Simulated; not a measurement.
**Molecular dynamics of Li$_{4}$Mo$_{3}$O$_{8}$**

Input:

```yaml
accuracy: low
crystal:
  lattice:
    - [3.143863, 1.81511, 5.315922]
    - [-3.143863, 1.81511, 5.315922]
    - [0.0, -3.63022, 5.315922]
  atoms:
    - { symbol: Li, position: [0.5, 0.5, 0.5] }
    - { symbol: Li, position: [0.63904, 0.63904, 0.63904] }
    - { symbol: Li, position: [0.36096, 0.36096, 0.36096] }
    - { symbol: Li, position: [0.0, 0.0, 0.0] }
    - { symbol: Mo, position: [0.5, 0.0, 0.0] }
    - { symbol: Mo, position: [0.0, 0.5, 0.0] }
    - { symbol: Mo, position: [0.0, 0.0, 0.5] }
    - { symbol: O, position: [0.76928, 0.25803, 0.25803] }
    - { symbol: O, position: [0.25803, 0.76928, 0.25803] }
    - { symbol: O, position: [0.74197, 0.74197, 0.23072] }
    - { symbol: O, position: [0.236918, 0.236918, 0.236918] }
    - { symbol: O, position: [0.74197, 0.23072, 0.74197] }
    - { symbol: O, position: [0.763082, 0.763082, 0.763082] }
    - { symbol: O, position: [0.23072, 0.74197, 0.74197] }
    - { symbol: O, position: [0.25803, 0.25803, 0.76928] }
basis:
  ecutwfc: 420.0
kpoints:
  mp_grid: { grid: [2, 2, 2] }
hamiltonian:
  xc: pbe
scf:
  occupations: { method: fermi_dirac, width: 0.05 }
  lower_state_search: "off"
md:
  timestep: 1
  n_steps: 210
  ensemble: nve
  temperature: 1000.0
  initial_velocities: maxwell_boltzmann
  seed: 414253
```

Launched with:

```bash
$ dft run input.yaml --threads 1 --pin off --max-ram 3072MiB --backend cpu --events-out ev --progress --plain --runs-dir out
```

It starts from an unrelaxed structure (largest force component 0.84 eV/Å).

Output, in part (step lines):

```
md step     0: t =     0.00 fs  T =  1000.0 K  F+E_penalty+E_count = -20232.42667206 eV  E_kin = 1.809640 eV  conserved = -20230.61703207 eV  (11 SCF iters)
md step     1: t =     1.00 fs  T =   992.8 K  F+E_penalty+E_count = -20232.41356201 eV  E_kin = 1.796542 eV  conserved = -20230.61701983 eV  (12 SCF iters)
md step     2: t =     2.00 fs  T =   985.6 K  F+E_penalty+E_count = -20232.40063769 eV  E_kin = 1.783618 eV  conserved = -20230.61701959 eV  (12 SCF iters)
md step     3: t =     3.00 fs  T =   978.6 K  F+E_penalty+E_count = -20232.38803299 eV  E_kin = 1.771001 eV  conserved = -20230.61703193 eV  (12 SCF iters)
md step     4: t =     4.00 fs  T =   971.8 K  F+E_penalty+E_count = -20232.37574825 eV  E_kin = 1.758692 eV  conserved = -20230.61705617 eV  (12 SCF iters)
md step     5: t =     5.00 fs  T =   965.1 K  F+E_penalty+E_count = -20232.36365422 eV  E_kin = 1.746563 eV  conserved = -20230.61709086 eV  (5 SCF iters)
md step     6: t =     6.00 fs  T =   958.4 K  F+E_penalty+E_count = -20232.35150742 eV  E_kin = 1.734374 eV  conserved = -20230.61713358 eV  (4 SCF iters)
md step     7: t =     7.00 fs  T =   951.5 K  F+E_penalty+E_count = -20232.33897463 eV  E_kin = 1.721792 eV  conserved = -20230.61718273 eV  (4 SCF iters)
[... lines left out ...]
md step   209: t =   209.00 fs  T =   705.3 K  F+E_penalty+E_count = -20231.89337691 eV  E_kin = 1.276344 eV  conserved = -20230.61703248 eV  (3 SCF iters)
md step   210: t =   210.00 fs  T =   700.1 K  F+E_penalty+E_count = -20231.88394996 eV  E_kin = 1.266936 eV  conserved = -20230.61701402 eV  (11 SCF iters)
```

The steps, from the saved trajectory:

| time (fs) | T (K) | potential energy less start (eV) | conserved less start (meV/atom) |
| --- | --- | --- | --- |
| 0.0 | 1000 | 0.000 | 0.00 |
| 7.0 | 951 | 0.088 | -0.01 |
| 14.0 | 879 | 0.218 | -0.03 |
| 21.0 | 809 | 0.345 | 0.02 |
| 28.0 | 1022 | -0.041 | -0.04 |
| 35.0 | 1228 | -0.414 | -0.09 |
| 42.0 | 1138 | -0.251 | -0.03 |
| 49.0 | 1042 | -0.076 | -0.01 |
| 56.0 | 1020 | -0.037 | -0.06 |
| 63.0 | 899 | 0.183 | -0.01 |
| 70.0 | 933 | 0.121 | 0.00 |
| 77.0 | 1157 | -0.285 | -0.05 |
| 84.0 | 1262 | -0.475 | -0.06 |
| 91.0 | 1173 | -0.314 | -0.06 |
| 98.0 | 954 | 0.083 | -0.02 |
| 105.0 | 855 | 0.263 | 0.00 |
| 112.0 | 1034 | -0.062 | -0.03 |
| 119.0 | 1277 | -0.502 | -0.08 |
| 126.0 | 1250 | -0.453 | -0.04 |
| 133.0 | 1120 | -0.217 | 0.00 |
| 140.0 | 1118 | -0.214 | -0.02 |
| 147.0 | 1161 | -0.291 | -0.03 |
| 154.0 | 1135 | -0.246 | -0.03 |
| 161.0 | 1042 | -0.077 | -0.02 |
| 168.0 | 929 | 0.129 | -0.01 |
| 175.0 | 892 | 0.196 | -0.01 |
| 182.0 | 933 | 0.120 | -0.02 |
| 189.0 | 973 | 0.048 | -0.04 |
| 196.0 | 923 | 0.139 | -0.04 |
| 203.0 | 788 | 0.384 | -0.01 |
| 210.0 | 700 | 0.543 | 0.00 |

All steps were run. The conserved energy stayed within 0.093 meV per atom of its start (net change 0.0012 meV per atom), so the integration is sound. A run of 0.21 ps of so small a system gives no equilibrium averages. Limits of this set-up: coarse k mesh, low accuracy level.

Mean squared displacements from the first frame to the last, about the centre of mass: Li 4.49 Å², Mo 0.12 Å², O 0.15 Å².

Last frame:

```xyz
15
Lattice="3.1439 1.8151 5.3159 -3.1439 1.8151 5.3159 0.0000 -3.6302 5.3159" Properties=species:S:1:pos:R:3
Li 0.319 -0.458 7.544
Li -1.032 0.991 10.599
Li -1.873 -1.081 4.953
Li -3.131 -0.193 0.290
Mo 1.568 0.809 2.806
Mo -1.684 1.124 2.792
Mo 0.395 -1.734 2.387
O 1.818 0.605 7.306
O -1.220 0.939 6.718
O -0.028 1.790 9.090
O 0.000 -0.054 3.820
O 1.540 -1.332 9.169
O 0.184 0.285 11.786
O -1.560 -0.837 9.015
O 0.073 -2.266 7.055
```

Time of the run: 9.8 min on 1 thread of Arm Neoverse V2, with other jobs on the host, peak memory 0.53 GiB.
